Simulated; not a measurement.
# ZrO+ (doublet): from Hartree-Fock to the top rungs, def2-TZVPP, part 2 of 2

Gaussian basis; def2-TZVPP, core rule «outside noble gas», up to 5 orbitals frozen. Earlier steps stand in the parts before.

### Step 6. CCSDT(Q) on UHF

in.yaml

```yaml
crystal:
  periodic: [false, false, false]
  atoms:
    - {symbol: Zr, position_ang: [0.000000, 0.000000, 0.000000]}
    - {symbol: O, position_ang: [0.000000, 0.000000, 1.703661]}
basis:
  gaussian: {orbitals: def2-TZVPP}
total_charge: 1
magnetization: {spin_polarized: true, initial_magnetization: 1}
correlation: {method: ccsdt_q, electrons: outside_noble_gas}
```

On the command line:

```sh
> dft run in.yaml --threads 2 --pin off --events-out ev --progress --plain --max-ram 24576MiB --backend cuda --devices 0, --max-vram 18GiB
```

Log:

```text
Functional definition: HF
  name "HF"
  cite "Fock, Z. Phys. 61, 126 (1930) doi:10.1007/BF01340294"
  parent pbe
  exchange = exact_x
  correlation = 0
1067 factors; integrals over basis functions are off by at most 1.8e-7 eV
mean field evaluation 1: about -3274.3140 eV, gradient 7.5e1 eV
mean field evaluation 2: about -3274.3206 eV, gradient 7.5e1 eV
mean field evaluation 4: about -3296.1222 eV, gradient 1.2e1 eV
mean field evaluation 8: about -3296.9588 eV, gradient 2.3e-1 eV
mean field evaluation 16: about -3296.9644 eV, gradient 5.8e-2 eV
mean field evaluation 32: about -3297.6247 eV, gradient 2.7e-2 eV
mean field evaluation 64: about -3296.9082 eV, gradient 1.9e0 eV
mean field evaluation 96: about -3294.9469 eV, gradient 3.6e0 eV
mean field evaluation 128: about -3295.1671 eV, gradient 2.1e-1 eV
mean field evaluation 160: about -3296.9791 eV, gradient 2.9e0 eV
mean field evaluation 192: about -3296.9648 eV, gradient 5.2e-4 eV
mean field evaluation 224: about -3294.3128 eV, gradient 4.2e0 eV
mean field evaluation 256: about -3294.5639 eV, gradient 3.2e-1 eV
mean field evaluation 288: about -3295.1673 eV, gradient 1.2e-2 eV
mean field evaluation 320: about -3294.7656 eV, gradient 1.4e-1 eV
mean field evaluation 352: about -3294.5513 eV, gradient 4.4e-4 eV
mean field evaluation 384: about -3294.6173 eV, gradient 6.0e-3 eV
mean field evaluation 416: about -3294.5383 eV, gradient 1.6e0 eV
mean field evaluation 448: about -3294.5973 eV, gradient 8.8e-1 eV
mean field evaluation 480: about -3292.7645 eV, gradient 2.2e1 eV
mean field evaluation 512: about -3293.8117 eV, gradient 9.7e-2 eV
mean field evaluation 544: about -3296.9647 eV, gradient 1.6e-2 eV
mean field evaluation 576: about -3295.4715 eV, gradient 2.5e0 eV
mean field evaluation 608: about -3295.6510 eV, gradient 1.9e-2 eV
mean field evaluation 640: about -3294.6535 eV, gradient 2.8e-1 eV
mean field evaluation 672: about -3295.1672 eV, gradient 2.4e-2 eV
mean field evaluation 704: about -3294.5412 eV, gradient 1.8e0 eV
mean field evaluation 736: about -3294.4859 eV, gradient 1.1e-1 eV
mean field evaluation 768: about -3294.5630 eV, gradient 4.1e-2 eV
mean field evaluation 800: about -3295.1673 eV, gradient 1.0e-2 eV
mean field evaluation 832: about -3294.5295 eV, gradient 3.6e-1 eV
mean field evaluation 864: about -3294.4917 eV, gradient 8.2e-2 eV
mean field evaluation 896: about -3294.5631 eV, gradient 1.5e-4 eV
mean field evaluation 928: about -3293.8020 eV, gradient 8.6e-3 eV
mean field evaluation 960: about -3293.8015 eV, gradient 2.0e-1 eV
mean field evaluation 992: about -3294.6097 eV, gradient 1.2e-3 eV
mean field evaluation 1024: about -3294.5526 eV, gradient 2.1e-2 eV
mean field evaluation 1056: about -3294.5831 eV, gradient 1.4e-1 eV
mean field -3297.62474613 eV, -121.1854742099 hartree, gradient 3.2e-6 eV, S^2 0.774315; 23 other end points of the search recorded, 0 dependent functions left out
determinant -3297.62474613 eV, -121.1854742099 hartree, with singles and doubles -3306.06739662 eV, -121.4957358929 hartree
determinant -3296.96476301 eV, -121.1612202776 hartree, with singles and doubles -3305.57873349 eV, -121.4777778541 hartree
determinant -3295.65099224 eV, -121.1129400922 hartree, with singles and doubles -3304.05410277 eV, -121.4217487083 hartree
determinant -3295.16735876 eV, -121.0951668899 hartree, with singles and doubles -3301.65586305 eV, -121.3336150243 hartree
determinant -3295.16046991 eV, -121.0949137293 hartree, with singles and doubles -3301.64552919 eV, -121.3332352620 hartree
determinant -3294.76587769 eV, -121.0804127327 hartree, with singles and doubles -3301.41967659 eV, -121.3249353319 hartree
determinant -3294.64139416 eV, -121.0758380472 hartree, with singles and doubles -3301.23615876 eV, -121.3181911763 hartree
determinant -3294.61724611 eV, -121.0749506228 hartree, with singles and doubles -3301.49695150 eV, -121.3277751328 hartree
determinant -3294.60974664 eV, -121.0746750224 hartree, with singles and doubles -3301.29971339 eV, -121.3205267659 hartree
determinant -3294.58611370 eV, -121.0738065276 hartree, with singles and doubles -3301.37635410 eV, -121.3233432599 hartree
determinant -3294.57300391 eV, -121.0733247521 hartree, with singles and doubles -3301.38391936 eV, -121.3236212783 hartree
determinant -3294.56307098 eV, -121.0729597234 hartree, with singles and doubles -3301.35741578 eV, -121.3226472896 hartree
determinant -3294.55134231 eV, -121.0725287027 hartree, with singles and doubles -3301.35188461 eV, -121.3224440227 hartree
determinant -3297.62474613 eV, -121.1854742099 hartree, with singles and doubles -3306.04809553 eV, -121.4950265907 hartree
determinant -3296.96476301 eV, -121.1612202776 hartree, with singles and doubles -3305.55345120 eV, -121.4768487471 hartree
5 core orbitals not correlated: weight in the atoms' cores, before any rotation towards them, 0.901 or more for the frozen orbitals, at most 0.089 for the correlated occupied ones
reference -3297.62474613 eV, -121.1854742099 hartree; 5, 4 occupied and 77, 78 virtual orbitals, 1067 factors
second order -9.05792105 eV of doubles, -0.00000000 eV of singles
cycle   1  -7.73611497 eV  change     1.3e0 eV  update   2.0e-1
cycle   2  -8.57966432 eV  change   -8.4e-1 eV  update   2.2e-1
cycle   3  -8.87155896 eV  change   -2.9e-1 eV  update   3.6e-2
cycle   4  -9.01242247 eV  change   -1.4e-1 eV  update   2.0e-2
cycle   5  -8.98737325 eV  change    2.5e-2 eV  update   1.2e-2
cycle   6  -8.95713725 eV  change    3.0e-2 eV  update   5.8e-3
cycle   7  -8.96106691 eV  change   -3.9e-3 eV  update   3.4e-3
cycle   8  -8.97373499 eV  change   -1.3e-2 eV  update   2.0e-3
cycle   9  -8.97396921 eV  change   -2.3e-4 eV  update   1.0e-3
cycle  10  -8.97286727 eV  change    1.1e-3 eV  update   5.6e-4
cycle  11  -8.97162502 eV  change    1.2e-3 eV  update   3.6e-4
cycle  12  -8.97200560 eV  change   -3.8e-4 eV  update   2.5e-4
cycle  13  -8.97187224 eV  change    1.3e-4 eV  update   1.2e-4
cycle  14  -8.97177658 eV  change    9.6e-5 eV  update   6.7e-5
cycle  15  -8.97185107 eV  change   -7.4e-5 eV  update   4.0e-5
cycle  16  -8.97188102 eV  change   -3.0e-5 eV  update   2.2e-5
cycle  17  -8.97187387 eV  change    7.1e-6 eV  update   1.5e-5
cycle  18  -8.97186029 eV  change    1.4e-5 eV  update   8.0e-6
cycle  19  -8.97186085 eV  change   -5.6e-7 eV  update   5.3e-6
cycle  20  -8.97185641 eV  change    4.4e-6 eV  update   3.5e-6
cycle  21  -8.97185297 eV  change    3.4e-6 eV  update   2.0e-6
cycle  22  -8.97185424 eV  change   -1.3e-6 eV  update   1.1e-6
cycle  23  -8.97185459 eV  change   -3.5e-7 eV  update   8.1e-7
perturbative correction -0.04128197 eV, -0.0015170844 hartree
Total energy: -3306.63788268 eV, -121.5167008690 hartree
```

Run time: 79 s. Hardware: 1 × H100 (card shared with other runs) with 2 threads of AMD EPYC 7R13, shared host; peak host memory 0.85 GiB.

From the report: ⟨S²⟩ of the determinant 0.774 (pure doublet: 0.75); correlation -9.0131 eV; T1 0.034; largest double amplitude 0.05.

### Step 7. Misses and costs

No level here is safe as a reference; RCCSDT(Q) serves as a yardstick only. Rows without a time come out of other runs: HF, MP2 and CCSD of CCSD(T), CCSDT of CCSDT(Q). The times of RCCSD(T), UCCSD(T) include forces.

```
   method  energy from the lowest RHF (kJ/mol)  from RCCSDT(Q) (kJ/mol)        time
      RHF                                  0.0                   +869.1            
      UHF                                 -8.9                   +860.2            
     RMP2                               -879.3                    -10.2            
     UMP2                               -882.9                    -13.8            
    RCCSD                               -815.9                    +53.2            
    UCCSD                               -821.7                    +47.4            
 RCCSD(T)                               -870.8                     -1.7        39 s
 UCCSD(T)                               -876.1                     -7.0        53 s
   RCCSDT                               -869.0                     +0.1            
   UCCSDT                               -874.6                     -5.5            
RCCSDT(Q)                               -869.1                        0  43 s (GPU)
UCCSDT(Q)                               -878.6                     -9.5  79 s (GPU)
```

Some runs used a GPU and others CPU threads alone; cost is compared among the CPU runs only.

### Step 8. Summary of results

This closing draws on all 2 parts.

| quantity | value |
| --- | --- |
| RCCSDT(Q) below the RHF energy | -9.0076 eV |
| RMP2 from RCCSDT(Q) | -10.2 kJ/mol |
| UMP2 from RCCSDT(Q) | -13.8 kJ/mol |
| RCCSD from RCCSDT(Q) | +53.2 kJ/mol |
| RCCSD(T) from RCCSDT(Q) | -1.7 kJ/mol |
| UCCSD(T) from RCCSDT(Q) | -7.0 kJ/mol |
| UCCSDT(Q) from RCCSDT(Q) | -9.5 kJ/mol |
| T1 diagnostic | 0.034 |

RCCSD(T) misses by -1.7 kJ/mol, 0.2 % of the correlation energy. CCSD(T) misses by -1.7 kJ/mol on the restricted determinant and by -7.0 kJ/mol on the unrestricted one; the two need not hold the same state or core.
